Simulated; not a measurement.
# IrRu: a two-dimensional strain map

The task, for IrRu: strain the cell in the xy plane and along z independently.

Method: DFT PBEsol, scalar-relativistic, plane waves, PAW.

1 further run of the same task is left out (set aside as unsound or not needed).

### Step 1. The system as given

Symmetry: P-6m2, No. 187, hexagonal system. Conventional cell: a = 2.725 Å, b = 2.725 Å, c = 4.331 Å, α = 90.00°, β = 90.00°, γ = 120.00°. Ru (site symmetry -6m2) has 6 Ir at 2.68 Å and 6 Ru at 2.72 Å as nearest neighbours. Ir (site symmetry -6m2) is surrounded by 6 Ru at 2.68 Å and 6 Ir at 2.72 Å.

Coordinates:

```
Ru Ir
1.0
     2.72491    0.00000    0.00000
    -1.36246    2.35984    0.00000
     0.00000    0.00000    4.33070
Ru Ir
1 1
Direct
  0.66667 0.33333 0.00000
  0.00000 0.00000 0.50000
```

The structure comes from the Materials Project (structure only).

### Step 2. A first look at the start

Input file input.yaml:

```yaml
crystal:
  lattice:
    - [2.724911084, 0.0, 0.0]
    - [-1.362455542, 2.3598422218, 0.0]
    - [0.0, 0.0, 4.3306976446]
  atoms:
    - { symbol: Ru, position: [0.66666667, 0.33333333, 0.0] }
    - { symbol: Ir, position: [0.0, 0.0, 0.5] }
basis:
  ecutwfc: 420
kpoints:
  mp_grid: { grid: [9, 9, 4] }
hamiltonian:
  xc: pbesol
scf:
  occupations: { method: gaussian, width: 0.1 }
output:
  forces: true
  stress: true
  eigenvalues: true
```

Started as:

```console
dft run input.yaml --threads 1 --pin off --max-ram 1228MiB --backend cpu --events-out ev --progress --plain --runs-dir out
```

The program printed (excerpt; [...] marks lines left out):

```text
[...]
SCF converged after 6 iterations
Free energy (F): -17615.545146 eV
[...]
E sigma→0 (E₀):  -17615.535083 eV
Entropy (-TS):   -0.020127 eV (-10.063 meV/atom)
Fermi energy:    24.519057 eV
[...]
--- Forces (eV/Å), atoms counted from 1 ---
  atom   1  Ru     0.00000000    -0.00000000     0.00000000
  atom   2  Ir    -0.00000000     0.00000000     0.00000000
[...]
--- Stress (GPa, compression-positive) ---
       -5.660908      -0.000000      -0.000000
       -0.000000      -5.660908       0.000000
       -0.000000       0.000000      -5.078448
  P = ⅓ Tr σ = -5.4668 GPa (-54.668 kbar)
--- Band table (eV; the first three rows and the last of 36) ---
  k-point 0: bands = ["-68.3992", "-48.6473", "-25.2986", "-24.9398", "-24.9398", "-18.6959", "-18.2434", "-18.2434", "14.4598", "17.4489", "20.9541", "20.9541", "21.4026", "22.1786", "22.1786", "22.4650", "22.4650", "24.6913", "25.2012", "25.2012", "33.2534"]
[...]
```

Wall time 2.2 s (1 thread of an Arm CPU, shared host); peak memory 0.3 GiB.

No relaxation comes first: the listed cell is the starting point.

### Step 3. The undisturbed cell

Input file input.yaml:

```yaml
crystal:
  lattice:
    - [2.724911084, 0.0, 0.0]
    - [-1.362455542, 2.3598422218, 0.0]
    - [0.0, 0.0, 4.3306976446]
  atoms:
    - { symbol: Ru, position: [0.6666666667, 0.3333333333, 0.0] }
    - { symbol: Ir, position: [0.0, 0.0, 0.5] }
basis:
  ecutwfc: 420
kpoints:
  mp_grid: { grid: [21, 21, 12] }
hamiltonian:
  xc: pbesol
scf:
  occupations: { method: gaussian, width: 0.15 }
output:
  forces: true
  stress: true
  eigenvalues: true
```

Started as:

```console
dft run input.yaml --threads 1 --pin off --max-ram 1228MiB --backend cpu --events-out ev --progress --plain --runs-dir out
```

The program printed (excerpt; [...] marks lines left out):

```text
Warning: RAYON_NUM_THREADS=1 ignored (pool sized by the plan → 1); use --threads N
[...]
Pseudopotentials: kind: paw
Pseudopotential: Ru, paw, valence charge 16, recommended cutoff 420 eV (normal), Ru.paw
Pseudopotential: Ir, paw, valence charge 17, recommended cutoff 420 eV (normal), Ir.paw
Functional definition: PBEsol
[...]
Crystal: 2 atoms, lattice volume = 27.848 Å³
Basis set: ecut = 420 eV, 549 PW (Γ), exchange–correlation on 40×40×60 points (8 copies of the dense FFT grid, shifted against one another)
Bands: 21, of which v1, the nominal top of the filled ones, is band 17 counted from 1 (16 counted from 0)
Symmetry: 12 space group operations
Space group: P-6m2 (ITA 187), of the structure as read, at distance tolerance 3.0e-5 Å
k-points: 336 of 5292 (time reversal used)
[...]
SCF iter   1: F=—  HF=-17615.608768 eV  |F-HF|=—  |Δ(HF+E_count)|=         —  Δρ=1.20e-2  dr2=2.79e-2  ethr=1.77e-3  ⟨swp⟩=4.4  Hψ=26559  notcnv=0
[...]
SCF iter   6: F=-17615.604767 eV  HF=-17615.604767 eV  |F-HF|=1.19e-9  |Δ(HF+E_count)|=   4.67e-8  Δρ=7.59e-6  dr2=5.77e-9  ethr=3.03e-10  ⟨swp⟩=4.9  Hψ=25027  notcnv=0
[...]
SCF converged after 6 iterations
Free energy (F): -17615.604767 eV
[...]
E sigma→0 (E₀):  -17615.593015 eV
Entropy (-TS):   -0.023506 eV (-11.753 meV/atom)
Fermi energy:    24.549788 eV
[...]
--- Forces (eV/Å), atoms counted from 1 ---
  atom   1  Ru     0.00000000    -0.00000000     0.00000000
  atom   2  Ir    -0.00000000     0.00000000     0.00000000
[...]
--- Stress (GPa, compression-positive) ---
       -5.943389      -0.000000      -0.000000
       -0.000000      -5.943389       0.000000
       -0.000000       0.000000      -5.934738
  P = ⅓ Tr σ = -5.9405 GPa (-59.405 kbar)
--- Band table (eV; the first three rows and the last of 336) ---
  k-point 0: bands = ["-68.4156", "-48.6179", "-25.3121", "-24.9568", "-24.9568", "-18.6728", "-18.2125", "-18.2125", "14.4525", "17.4539", "20.9404", "20.9404", "21.4105", "22.2015", "22.2015", "22.4652", "22.4652", "24.6906", "25.2089", "25.2089", "33.2585"]
[...]
```

It took 16 s on 1 thread of an Arm CPU, shared host; peak memory 0.47 GiB.

The reference gives a free energy of -17615.6048 eV, pressure -5.94 GPa, largest force 0.000 eV/Å and gap on the mesh none (metal).

### Step 4. Next: a two-dimensional strain map

The cell is strained by p along both x and y and by q along z, with fractional coordinates fixed.

### Step 5. p = -0.030, q = -0.030

input.yaml: that of step 3 with these lines changed.

```diff
@@ -2,5 +2,5 @@
   lattice:
-    - [2.724911084, 0.0, 0.0]
-    - [-1.362455542, 2.3598422218, 0.0]
-    - [0.0, 0.0, 4.3306976446]
+    - [2.6431637515, 0.0, 0.0]
+    - [-1.3215818757, 2.2890469551, 0.0]
+    - [0.0, 0.0, 4.2007767153]
   atoms:
```

Started as:

```console
dft run input.yaml --threads 1 --pin off --max-ram 1228MiB --backend cpu --events-out ev --progress --plain --runs-dir out
```

The program printed (excerpt; [...] marks lines left out):

```text
Warning: RAYON_NUM_THREADS=1 ignored (pool sized by the plan → 1); use --threads N
[...]
[... 4 set-up lines as earlier in the session ...]
[...]
Crystal: 2 atoms, lattice volume = 25.416 Å³
Basis set: ecut = 420 eV, 513 PW (Γ), exchange–correlation on 36×36×60 points (8 copies of the dense FFT grid, shifted against one another)
Bands: 21, of which v1, the nominal top of the filled ones, is band 17 counted from 1 (16 counted from 0)
[... 1 set-up line as earlier in the session ...]
Space group: P-6m2 (ITA 187), of the structure as read, at distance tolerance 2.9e-5 Å
k-points: 336 of 5292 (time reversal used)
[...]
SCF iter   1: F=—  HF=-17615.430815 eV  |F-HF|=—  |Δ(HF+E_count)|=         —  Δρ=1.33e-2  dr2=3.34e-2  ethr=1.77e-3  ⟨swp⟩=4.6  Hψ=27346  notcnv=0
[...]
SCF iter   6: F=-17615.425252 eV  HF=-17615.425252 eV  |F-HF|=3.11e-9  |Δ(HF+E_count)|=   1.38e-7  Δρ=1.02e-5  dr2=6.58e-9  ethr=3.03e-10  ⟨swp⟩=5.7  Hψ=29145  notcnv=0
[...]
SCF converged after 6 iterations
Free energy (F): -17615.425252 eV
[...]
E sigma→0 (E₀):  -17615.414865 eV
Entropy (-TS):   -0.020773 eV (-10.387 meV/atom)
Fermi energy:    27.485172 eV
[...]
--- Forces (eV/Å), atoms counted from 1 ---
  atom   1  Ru    -0.00000000    -0.00000000     0.00000000
  atom   2  Ir     0.00000000     0.00000000     0.00000000
[...]
--- Stress (GPa, compression-positive) ---
       32.347847       0.000000       0.000000
        0.000000      32.347847       0.000000
        0.000000       0.000000      34.256014
  P = ⅓ Tr σ = 32.9839 GPa (329.839 kbar)
--- Band table (eV; the first three rows and the last of 336) ---
  k-point 0: bands = ["-65.7505", "-45.8836", "-22.7320", "-22.2277", "-22.2277", "-15.9569", "-15.3692", "-15.3692", "16.5263", "19.5361", "23.3402", "23.3402", "23.8784", "24.7719", "24.7719", "25.0963", "25.0963", "27.5810", "28.2339", "28.2339", "37.2185"]
[...]
```

Wall time 16 s (1 thread of an Arm CPU, shared host); peak memory 0.45 GiB.

### Step 6. p = -0.030, q = 0.000

input.yaml: that of step 5 with these lines changed.

```diff
@@ -4,3 +4,3 @@
     - [-1.3215818757, 2.2890469551, 0.0]
-    - [0.0, 0.0, 4.2007767153]
+    - [0.0, 0.0, 4.3306976446]
   atoms:
```

Started as:

```console
dft run input.yaml --threads 1 --pin off --max-ram 1228MiB --backend cpu --events-out ev --progress --plain --runs-dir out
```

The program printed (excerpt; [...] marks lines left out):

```text
[...]
SCF converged after 6 iterations
Free energy (F): -17615.526520 eV
[...]
E sigma→0 (E₀):  -17615.516137 eV
Entropy (-TS):   -0.020768 eV (-10.384 meV/atom)
Fermi energy:    26.462280 eV
[...]
--- Forces (eV/Å), atoms counted from 1 ---
  atom   1  Ru    -0.00000000    -0.00000000     0.00000000
  atom   2  Ir     0.00000000     0.00000000     0.00000000
[...]
--- Stress (GPa, compression-positive) ---
       23.138346      -0.000000       0.000000
        0.000000      23.138346       0.000000
        0.000000       0.000000       8.136067
  P = ⅓ Tr σ = 18.1376 GPa (181.376 kbar)
--- Band table (eV; the first three rows and the last of 336) ---
  k-point 0: bands = ["-66.6623", "-46.8294", "-23.5810", "-23.1367", "-23.1367", "-16.8817", "-16.3136", "-16.3136", "15.7782", "18.8326", "22.5214", "22.5214", "22.7264", "23.8671", "23.8671", "24.4674", "24.4674", "26.2353", "27.2169", "27.2169", "35.4388"]
[...]
```

Wall time 16 s (1 thread of an Arm CPU, shared host); peak memory 0.46 GiB.

### Step 7. Point p = -0.030, q = 0.030

input.yaml: that of step 6 with these lines changed.

```diff
@@ -4,3 +4,3 @@
     - [-1.3215818757, 2.2890469551, 0.0]
-    - [0.0, 0.0, 4.3306976446]
+    - [0.0, 0.0, 4.4606185739]
   atoms:
```

Started as:

```console
dft run input.yaml --threads 1 --pin off --max-ram 1228MiB --backend cpu --events-out ev --progress --plain --runs-dir out
```

The program printed (excerpt; [...] marks lines left out):

```text
[...]
SCF converged after 6 iterations
Free energy (F): -17615.514158 eV
[...]
E sigma→0 (E₀):  -17615.504823 eV
Entropy (-TS):   -0.018670 eV (-9.335 meV/atom)
Fermi energy:    25.476345 eV
[...]
--- Forces (eV/Å), atoms counted from 1 ---
  atom   1  Ru     0.00000000     0.00000000     0.00000000
  atom   2  Ir    -0.00000000    -0.00000000    -0.00000000
[...]
--- Stress (GPa, compression-positive) ---
       15.882795      -0.000000      -0.000000
       -0.000000      15.882795      -0.000000
       -0.000000      -0.000000     -12.418281
  P = ⅓ Tr σ = 6.4491 GPa (64.491 kbar)
--- Band table (eV; the first three rows and the last of 336) ---
  k-point 0: bands = ["-67.5162", "-47.7237", "-24.3843", "-23.9895", "-23.9895", "-17.7592", "-17.2054", "-17.2054", "15.0789", "18.1458", "21.6579", "21.7407", "21.7407", "23.0097", "23.0097", "23.8583", "23.8583", "25.0022", "26.2580", "26.2580", "33.7422"]
[...]
```

It took 16 s on 1 thread of an Arm CPU, shared host; peak memory 0.46 GiB.

[end of part 1 of 2]
